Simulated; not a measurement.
# ScF5: one candidate of a structure search, part 3 of 4

Aim: relax a trial structure of ScF5 and see where it ends.

DFT PBE, scalar-relativistic, plane waves, PAW. Earlier steps stand in the parts before.

### Step 5. Another rough relaxation

The end of the coarse run is made exact in the group found at a tolerance of 0.06 Å and reduced to its primitive cell.

The input, input.yaml:

```yaml
crystal:
  lattice:
    - [5.8712192589, 0.0, 0.0]
    - [-2.9356096295, 5.0846250294, 0.0]
    - [0.0, 0.0, 2.9992991004]
  atoms:
    - { symbol: Sc, position: [0.0, 0.0, 0.5] }
    - { symbol: F, position: [0.6666666667, 0.3333333333, 0.5], spin: 0.94 }
    - { symbol: F, position: [0.3333333333, 0.6666666667, 0.5], spin: 0.94 }
    - { symbol: F, position: [0.2424454634, 0.0, 0.0] }
    - { symbol: F, position: [0.7575545366, 0.7575545366, 0.0] }
    - { symbol: F, position: [0.0, 0.2424454634, 0.0] }
basis:
  ecutwfc: 420
kpoints:
  mp_grid: { grid: [3, 3, 6] }
hamiltonian:
  xc: pbe
scf:
  occupations: { method: gaussian, width: 0.1 }
  lower_state_search: "off"
output:
  forces: true
  stress: true
  eigenvalues: true
  populations: true
magnetization:
  spin_polarized: true
relax:
  adjacent_minimum: "off"
  f_tol: 0.04
  max_steps: 70
  cell: { stress_tol: 0.4 }
```

The run is started by

```sh
dft run input.yaml --threads 1 --pin off --max-ram 2560MiB --backend cpu --events-out ev --progress --plain --runs-dir out
```

The log of the run:

```text
Warning: RAYON_NUM_THREADS=1 ignored (pool sized by the plan → 1); use --threads N
Engine: dft, x86_64-unknown-linux-gnu
Pseudopotentials: kind: paw
Pseudopotential: Sc, paw, valence charge 11, recommended cutoff 420 eV (normal), Sc.paw
Pseudopotential: F, paw, valence charge 7, recommended cutoff 420 eV (normal), F.paw
Functional definition: PBE
  parameter kappa = 0.804
  parameter beta = 0.06672455060314922
  exchange = pbe_x(kappa = kappa, mu = beta*pi^2/3)
  correlation = pbe_c(beta = beta)
Crystal: 6 atoms, lattice volume = 89.538 Å³
Basis set: ecut = 420 eV, 1691 PW (Γ), exchange–correlation on 80×80×48 points (8 copies of the dense FFT grid, shifted against one another)
Bands: 30, of which v1, the nominal top of the filled ones, is band 23 counted from 1 (22 counted from 0)
Symmetry: 12 space group operations
Space group: P-62m (ITA 189), of the structure as read, at distance tolerance 4.5e-5 Å
Magnetic group: BNS 189.221 (UNI 1451), of the structure as read, at distance tolerance 4.5e-5 Å
k-points: 12 of 54 (time reversal used)
Non-local potential: Sc, projectors of the file, l = 0: 3, l = 1: 2, l = 2: 3, l = 3: 1
Non-local potential: F, projectors of the file, l = 0: 2, l = 1: 2, l = 2: 1
PAW form: soft (Blöchl's): semilocal exchange-correlation on the pseudo side does not see the compensation charge
PAW one-centre angular grid: Sc, 590 points (default); XC on 64 Gauss nodes
PAW one-centre angular grid: F, 110 points (default); XC on 64 Gauss nodes
Starting moments: Σ|m| = 1.88 μB on 2 of 6 sites
Initial wavefunctions: pseudopotential atomic-orbital guess
Functional: x = pbe(κ = 0.804, μ = 0.2195149727645171), c = pbe(β = 0.06672455060314922)
SCF iter   1: F=—  HF=-6193.439652 eV  |F-HF|=—  |Δ(HF+E_count)|=         —  Δρ=3.07e-1 (↑2.47e-1 ↓3.07e-1)  dr2=5.13e2  dr2_m=2.02e0  M=4.000 μB ∫|m|=4.000 μB  β_m=1.00  ethr=3.10e-3  ⟨swp⟩=6.0  Hψ=3000  notcnv=0
preconditioner: auto → Kerker (q_TF=auto, 2.442 Å⁻¹)  [metal: Δε(μ)=0.009 eV  Ē_g=10.252 eV  σ=0.100 eV  W_gap=0.05  n_scr=26 (ndim 8)  ℏωp=24.2 eV  f_vac=0.119  D(μ)=9.37/eV (n_scr^D=118)]
spin=Collinear: Kerker preconditioning applied to the charge; magnetization (m = ρ↑ − ρ↓) channel mixes plain (no charge-response kernel on spin).
SCF iter   2: F=—  HF=-6182.613187 eV  |F-HF|=—  |Δ(HF+E_count)|=    1.08e1  Δρ=2.20e-1 (↑7.44e-2 ↓2.20e-1)  dr2=4.57e1  dr2_m=7.41e0  M=0.292 μB ∫|m|=0.515 μB  β_m=0.30  ethr=3.10e-3  ⟨swp⟩=4.1  Hψ=2219  notcnv=0  defer=22
SCF iter   3: F=—  HF=-6177.972576 eV  |F-HF|=—  |Δ(HF+E_count)|=    4.64e0  Δρ=4.97e-2 (↑4.71e-2 ↓4.97e-2)  dr2=6.85e0  dr2_m=1.22e-1  M=2.000 μB ∫|m|=2.023 μB  β_m=0.30  ethr=3.10e-3  ⟨swp⟩=2.5  Hψ=1551  notcnv=0  defer=25
SCF iter   4: F=—  HF=-6177.021413 eV  |F-HF|=—  |Δ(HF+E_count)|=   9.51e-1  Δρ=3.52e-2 (↑3.10e-2 ↓3.52e-2)  dr2=3.08e0  dr2_m=1.48e-1  M=2.000 μB ∫|m|=2.025 μB  β_m=0.30  ethr=3.10e-3  ⟨swp⟩=2.8  Hψ=1563  notcnv=0  defer=24
SCF iter   5: F=—  HF=-6176.411706 eV  |F-HF|=—  |Δ(HF+E_count)|=   6.10e-1  Δρ=3.58e-2 (↑1.84e-2 ↓3.58e-2)  dr2=1.06e0  dr2_m=2.81e-1  M=2.000 μB ∫|m|=2.030 μB  β_m=0.30  ethr=3.10e-3  ⟨swp⟩=3.0  Hψ=1580  notcnv=0  defer=24
Mixer restart at iter 5: flushing history
spin-set hold released at iteration 5 (site moments contracting): the magnetisation degrees of freedom join the quasi-Newton model from the next iteration; the mixer history was flushed
SCF iter   6: F=—  HF=-6176.342105 eV  |F-HF|=—  |Δ(HF+E_count)|=   6.96e-2  Δρ=1.97e-2 (↑1.07e-2 ↓1.97e-2)  dr2=3.94e-1  dr2_m=1.25e-1  M=2.000 μB ∫|m|=2.043 μB  β_m=0.35  ethr=2.31e-3  ⟨swp⟩=2.3  Hψ=1106  notcnv=0  defer=24
SCF iter   7: F=—  HF=-6176.359350 eV  |F-HF|=—  |Δ(HF+E_count)|=   1.72e-2  Δρ=2.18e-2 (↑7.22e-3 ↓2.18e-2)  dr2=2.57e-1  dr2_m=1.35e-1  M=2.000 μB ∫|m|=2.043 μB  β_m=0.38  ethr=8.57e-4  ⟨swp⟩=1.0  Hψ=768  notcnv=0  defer=24
SCF iter   8: F=—  HF=-6176.407527 eV  |F-HF|=—  |Δ(HF+E_count)|=   4.82e-2  Δρ=2.09e-2 (↑4.47e-3 ↓2.09e-2)  dr2=1.66e-1  dr2_m=1.09e-1  M=2.000 μB ∫|m|=2.050 μB  β_m=0.23  ethr=5.60e-4  ⟨swp⟩=2.0  Hψ=893  notcnv=0  defer=24
SCF iter   9: F=—  HF=-6176.452118 eV  |F-HF|=—  |Δ(HF+E_count)|=   4.46e-2  Δρ=1.67e-2 (↑3.38e-3 ↓1.67e-2)  dr2=1.10e-1  dr2_m=6.90e-2  M=2.000 μB ∫|m|=2.059 μB  β_m=0.55  ethr=3.61e-4  ⟨swp⟩=1.9  Hψ=1061  notcnv=0  defer=24
SCF iter  10: F=—  HF=-6176.502977 eV  |F-HF|=—  |Δ(HF+E_count)|=   5.09e-2  Δρ=8.91e-3 (↑2.08e-3 ↓8.91e-3)  dr2=1.16e-1  dr2_m=1.30e-2  M=2.000 μB ∫|m|=2.092 μB  β_m=0.95  ethr=2.39e-4  ⟨swp⟩=2.0  Hψ=1219  notcnv=0  defer=24
SCF iter  11: F=—  HF=-6176.486440 eV  |F-HF|=—  |Δ(HF+E_count)|=   1.65e-2  Δρ=8.31e-3 (↑9.82e-4 ↓8.31e-3)  dr2=5.60e-2  dr2_m=1.29e-2  M=2.000 μB ∫|m|=2.091 μB  β_m=0.97  ethr=2.39e-4  ⟨swp⟩=1.0  Hψ=804  notcnv=0  defer=24
SCF iter  12: F=—  HF=-6176.490166 eV  |F-HF|=—  |Δ(HF+E_count)|=   3.73e-3  Δρ=3.26e-3 (↑3.17e-4 ↓3.26e-3)  dr2=8.51e-3  dr2_m=2.29e-3  M=2.000 μB ∫|m|=2.075 μB  β_m=0.99  ethr=1.22e-4  ⟨swp⟩=2.0  Hψ=1215  notcnv=0  defer=24
SCF iter  13: F=—  HF=-6176.489592 eV  |F-HF|=—  |Δ(HF+E_count)|=   5.74e-4  Δρ=5.08e-4 (↑2.35e-4 ↓5.08e-4)  dr2=4.33e-4  dr2_m=2.24e-5  M=2.000 μB ∫|m|=2.078 μB  β_m=0.99  ethr=1.85e-5  ⟨swp⟩=1.8  Hψ=1007  notcnv=0  defer=24
SCF iter  14: F=—  HF=-6176.489603 eV  |F-HF|=—  |Δ(HF+E_count)|=   1.11e-5  Δρ=7.19e-4 (↑1.49e-4 ↓7.19e-4)  dr2=2.95e-4  dr2_m=1.18e-4  M=2.000 μB ∫|m|=2.077 μB  β_m=0.88  ethr=9.42e-7  ⟨swp⟩=2.2  Hψ=1154  notcnv=0  defer=24
SCF iter  15: F=—  HF=-6176.489616 eV  |F-HF|=—  |Δ(HF+E_count)|=   1.29e-5  Δρ=2.10e-4 (↑2.72e-5 ↓2.10e-4)  dr2=2.72e-5  dr2_m=8.55e-6  M=2.000 μB ∫|m|=2.078 μB  β_m=0.87  ethr=6.41e-7  ⟨swp⟩=1.8  Hψ=993  notcnv=0  defer=24
SCF iter  16: F=—  HF=-6176.489552 eV  |F-HF|=—  |Δ(HF+E_count)|=   6.45e-5  Δρ=1.87e-5 (↑1.35e-5 ↓1.87e-5)  dr2=2.96e-7  dr2_m=1.14e-7  M=2.000 μB ∫|m|=2.078 μB  β_m=0.91  ethr=5.92e-8  ⟨swp⟩=2.0  Hψ=1064  notcnv=0  defer=24
iter 17 did not close the SCF: its close was put off for a magnetic moment that had not settled (scf_convergence_deferred on its scf_iter line)
SCF iter  17: F=-6176.489552 eV  HF=-6176.489552 eV  |F-HF|=3.78e-9  |Δ(HF+E_count)|=   6.43e-7  Δρ=1.15e-5 (↑2.34e-6 ↓1.15e-5)  dr2=9.42e-8  dr2_m=3.05e-8  M=2.000 μB ∫|m|=2.078 μB  β_m=0.95  ethr=2.17e-10  ⟨swp⟩=9.9  Hψ=3263  notcnv=0
SCF iter  18: F=-6176.489552 eV  HF=-6176.489552 eV  |F-HF|=6.11e-10  |Δ(HF+E_count)|=   6.51e-8  Δρ=2.45e-6 (↑6.12e-7 ↓2.45e-6)  dr2=5.68e-9  dr2_m=1.33e-9  M=2.000 μB ∫|m|=2.078 μB  ethr=2.05e-10  ⟨swp⟩=3.0  Hψ=2249  notcnv=0
SCF 1 converged in 18 iterations: F = -6176.489552 eV  dr2 = 5.68e-9
relax step   1: F+E_penalty+E_count = -6176.48955222 eV  Δ(F+E_penalty+E_count) = +0.000e0 eV  max|allowed force component| = 1.498e-2 eV/Å  Δτ_max = 0.0000 Å  P = +0.190 GPa  Ω = 89.538 Å³  (18 SCF iters, dr2 threshold 1.00e-7 eV, accepted)
Initial density: handed on by an earlier stage of this run
Starting moments: Σ|m| = 1.88 μB on 2 of 6 sites; this step starts from the density that it was given
Initial wavefunctions: pseudopotential atomic-orbital guess (no wavefunctions were taken with the density)
iter 1 solved again at ethr=1.08e-7 eV; its pass at ethr=3.10e-3 eV (dr2=4.96e-5 eV) is discarded
SCF iter   1: F=—  HF=-6176.489545 eV  |F-HF|=—  |Δ(HF+E_count)|=         —  Δρ=2.74e-6 (↑6.58e-7 ↓2.74e-6)  dr2=6.86e-9  dr2_m=1.77e-9  M=2.000 μB ∫|m|=2.078 μB  β_m=0.30  ethr=1.08e-7  ⟨swp⟩=2.7  Hψ=4484  notcnv=0
eigensolver tolerance schedule: the retry pair's looser diagonalisation over-reported the residual by 7224.52 of it (diagonalisation noise at 0.34 of the residual, at the tolerance the schedule requests for it); recorded, not acted on — ethr = c·dr2/N_el stays at c = 1.0e-1
preconditioner: auto → none  [metal: Δε(μ)=0.026 eV  Ē_g=15.480 eV  σ=0.100 eV  W_gap=0.14  n_scr=26 (ndim 8)  ℏωp=26.0 eV  f_vac=0.203  D(μ)=2.54/eV (n_scr^D=14)]
SCF iter   2: F=—  HF=-6176.489552 eV  |F-HF|=—  |Δ(HF+E_count)|=   7.08e-6  Δρ=1.93e-6 (↑1.04e-6 ↓1.93e-6)  dr2=5.03e-9  dr2_m=4.28e-10  M=2.000 μB ∫|m|=2.078 μB  β_m=0.25  ethr=1.49e-11  ⟨swp⟩=2.2  Hψ=1303  notcnv=0
SCF iter   3: F=-6176.489552 eV  HF=-6176.489552 eV  |F-HF|=1.69e-9  |Δ(HF+E_count)|=  8.28e-11  Δρ=8.22e-7 (↑5.15e-7 ↓8.22e-7)  dr2=5.76e-10  dr2_m=2.13e-10  M=2.000 μB ∫|m|=2.078 μB  ethr=8.35e-12  ⟨swp⟩=4.9  Hψ=2171  notcnv=0
SCF 2 converged in 3 iterations: F = -6176.489552 eV  dr2 = 5.76e-10
relax step   2: F+E_penalty+E_count = -6176.48955222 eV  Δ(F+E_penalty+E_count) = -3.212e-9 eV  max|allowed force component| = 1.498e-2 eV/Å  Δτ_max = 0.0000 Å  P = +0.190 GPa  Ω = 89.538 Å³  stress off target by 2.99e-1 GPa  SCF on the basis re-selected at this cell (its energy is not comparable with the rows above)  (3 SCF iters)
basis re-selected at this cell: Δ(F+E_penalty+E_count) = -3.212e-9 eV, ΔP = -0.000 GPa vs the last step (what re-selecting the basis moved, of the pressure what is left beyond the Pulay correction that the steps carried, after the strain that the cell walked since its last selection, with what the two solves' SCF thresholds leave and, on support functions, any second-order correction that the steps lacked; it is no measure of the basis error at this ecutwfc). This SCF's stress stands 2.99e-1 GPa from its target on what of the cell is left free (relax.cell.stress_tol is 4.00e-1 GPa) and its largest allowed force component is 1.50e-2 eV/Å (relax.f_tol is 4.00e-2 eV/Å): within both
SCF converged after 3 iterations
Magnetization: 2.0000 μB (24.0000 up, 22.0000 down)
Absolute magnetization: 2.0793 μB (∫|ρ↑−ρ↓|, with the PAW one-centre terms)
Spin contamination: 0.0038 ħ² per cell (⟨S²⟩ above its minimum at these occupations)
Per-site moments (μB) at R_I (Å): [(-0.004310854311377389, 0.8529039793771489), (0.8568303581452004, 1.122740995356868), (0.8568303581452001, 1.1227409953568683), (0.09138125127237229, 0.8529039793771489), (0.09138125127237202, 0.8529039793771489), (0.09138125127237219, 0.8529039793771489)]
Free energy (F): -6176.489552 eV
Harris-Foulkes:  -6176.489552 eV  (|F-HF|=1.69e-9)
Internal energy: -6176.476833 eV  (E = F + TS)
E sigma→0 (E₀):  -6176.483193 eV
Entropy (-TS):   -0.012719 eV (-2.120 meV/atom)
Fermi energy:    -0.387347 eV
--- Per-component energies (eV) ---
  E_band       = -518.486940
  E_kinetic    = 1279.315333
  E_local      = -4403.589684  (includes V_loc(G=0)·N_el)
  E_nonlocal   = 446.232483
  E_hartree    = 1617.032651
  E_xc         = -499.144805
  E_vxc        = -634.652115  (∫ρ·V_xc dr)
  E_paw        = -1953.449742  (= ΣΔE_a)
  E_vpaw       = -439.868079  (= ΣTr[D̂ρ^β])
  E_aug_tail   = 0.009908  (compensation charges beyond the density's cutoff)
  E_ewald      = -2662.882978
  E_smearing   = -0.012719  (= −TS)
  E_closure    = -0.000000  (closes the sum)
  Σ components = -6176.489552   (vs F -6176.489552, Δ=0.00e0)
--- Forces (eV/Å), atoms counted from 1 ---
  atom   1  Sc     0.00000000    -0.00000000     0.00000000
  atom   2  F     -0.00000000     0.00000000     0.00000000
  atom   3  F      0.00000000     0.00000000     0.00000000
  atom   4  F      0.01497547     0.00000000     0.00000000
  atom   5  F     -0.00748774    -0.01296914     0.00000000
  atom   6  F     -0.00748774     0.01296914     0.00000000
  max |Σ_I F_I| component: 6.07e-18 eV/Å
--- Stress (GPa, compression-positive) ---
        0.298752       0.000000       0.000000
        0.000000       0.298752       0.000000
        0.000000       0.000000      -0.027049
  P = ⅓ Tr σ = 0.1902 GPa (1.902 kbar)
--- Band table (eV; the first three rows and the last of 24) ---
  k-point 0 ↑: bands = ["-47.6471", "-26.4616", "-26.4616", "-25.9862", "-21.5057", "-21.1329", "-20.9604", "-20.4207", "-20.4207", "-4.0466", "-3.2901", "-3.1914", "-3.1836", "-3.1836", "-2.7102", "-2.7102", "-2.0911", "-2.0911", "-1.8383", "-1.4155", "-1.3555", "-1.3555", "-1.0833", "-1.0833", "4.9563", "5.5116", "5.5116", "6.9485", "6.9485", "8.0507"]
  k-point 1 ↑: bands = ["-47.6296", "-26.3947", "-26.3947", "-26.2795", "-21.3231", "-21.1073", "-20.8329", "-20.5125", "-20.5125", "-3.9306", "-3.4141", "-3.3886", "-3.3886", "-3.2789", "-2.5965", "-2.5965", "-2.2442", "-1.8726", "-1.8726", "-1.4505", "-1.4505", "-1.3282", "-1.1622", "-1.1622", "5.1892", "5.4761", "5.4761", "6.9634", "6.9634", "8.6847"]
  k-point 2 ↑: bands = ["-47.5943", "-26.7869", "-26.2540", "-26.2540", "-21.1320", "-21.0556", "-20.7045", "-20.7045", "-20.4799", "-4.0493", "-3.8133", "-3.4485", "-3.4485", "-3.0019", "-2.8358", "-2.5956", "-2.5956", "-1.7387", "-1.7387", "-1.5614", "-1.5614", "-1.2455", "-1.2455", "-1.1854", "5.5087", "5.5087", "5.6496", "6.9687", "6.9687", "10.3457"]
  k-point 11 ↓: bands = ["-47.5826", "-27.0037", "-26.1858", "-26.1858", "-20.6497", "-20.6497", "-20.1366", "-19.3665", "-19.3665", "-3.4627", "-2.9167", "-2.9167", "-2.9048", "-2.9048", "-2.6511", "-1.6286", "-1.6286", "-1.0017", "-0.8474", "-0.8138", "-0.8138", "-0.7624", "-0.3109", "-0.3109", "5.5093", "5.5093", "5.9518", "6.9951", "6.9951", "13.4700"]
--- Relaxed structure (1 steps of the walk, 1 accepted, 1 SCFs on fresh bases) ---
  F+E_penalty+E_count = -6176.48955222 eV   max|allowed force component| = 1.498e-2 eV/Å   (the final SCF, on the basis selected at the relaxed cell)
  cell:  # Å, volume = 89.5379 Å³
    - [5.871219258902399, 2.886749067847844e-11, 0.0]
    - [-2.9356096294761995, 5.0846250293834885, 0.0]
    - [0.0, 0.0, 2.9992991004]
  atoms:
    - { symbol: Sc, position: [0.0, 0.0, 0.5] }
    - { symbol: F, position: [0.6666666666666667, 0.33333333333333326, 0.5] }
    - { symbol: F, position: [0.3333333333333334, 0.6666666666666667, 0.5] }
    - { symbol: F, position: [0.24244546340000003, -2.0194839173657902e-28, 0.0] }
    - { symbol: F, position: [0.7575545366, 0.7575545366, 0.0] }
    - { symbol: F, position: [2.7755575615628914e-17, 0.2424454634, 0.0] }
--- Löwdin populations: 6 sites ---
  site symbol       q [e]    m [muB]
     0     Sc      9.5029    -0.0154
     1      F      7.0954     0.8716
     2      F      7.0954     0.8716
     3      F      7.4060     0.0920
     4      F      7.4060     0.0920
     5      F      7.4060     0.0920
  spilling = 0.001919 (of n_electrons = 46.000000)
```

Run time: 20 s. Hardware: 1 thread of Intel Xeon at 2.70GHz, shared host; peak memory 0.38 GiB.

The steps of the relaxation:

```
step  E - E(step 1) (eV/cell)  largest force component (eV/Å)  pressure (GPa)  volume (Å³)
   1                   0.0000                          0.0150            0.19        89.54
   2                   0.0000                          0.0150            0.19        89.54
```

Step 1 is the start. Step 2 repeats the geometry before it on a plane-wave basis chosen anew for that cell, so its energy need not be comparable with the rows above.

|  | before | after | change |
| --- | --- | --- | --- |
| a (Å) | 5.871 | 5.871 | 0.0 % |
| b (Å) | 5.871 | 5.871 | 0.0 % |
| c (Å) | 2.999 | 2.999 | 0.0 % |
| volume (Å³/atom) | 14.92 | 14.92 | 0.0 % |
| shortest distance (Å) | 2.068 | 2.068 | 0.0 % |
| space group (0.01 Å) | P-62m | P-62m | same |

The run keeps the 12 symmetry operations of the start, so it could not have lowered the symmetry.

Per atom:

```
atom  moment in the atom's sphere (μB)  Löwdin electrons
 Sc1                              0.00              9.50
  F2                              0.86              7.10
  F3                              0.86              7.10
  F4                              0.09              7.41
  F5                              0.09              7.41
  F6                              0.09              7.41
```

[end of part 3 of 4]
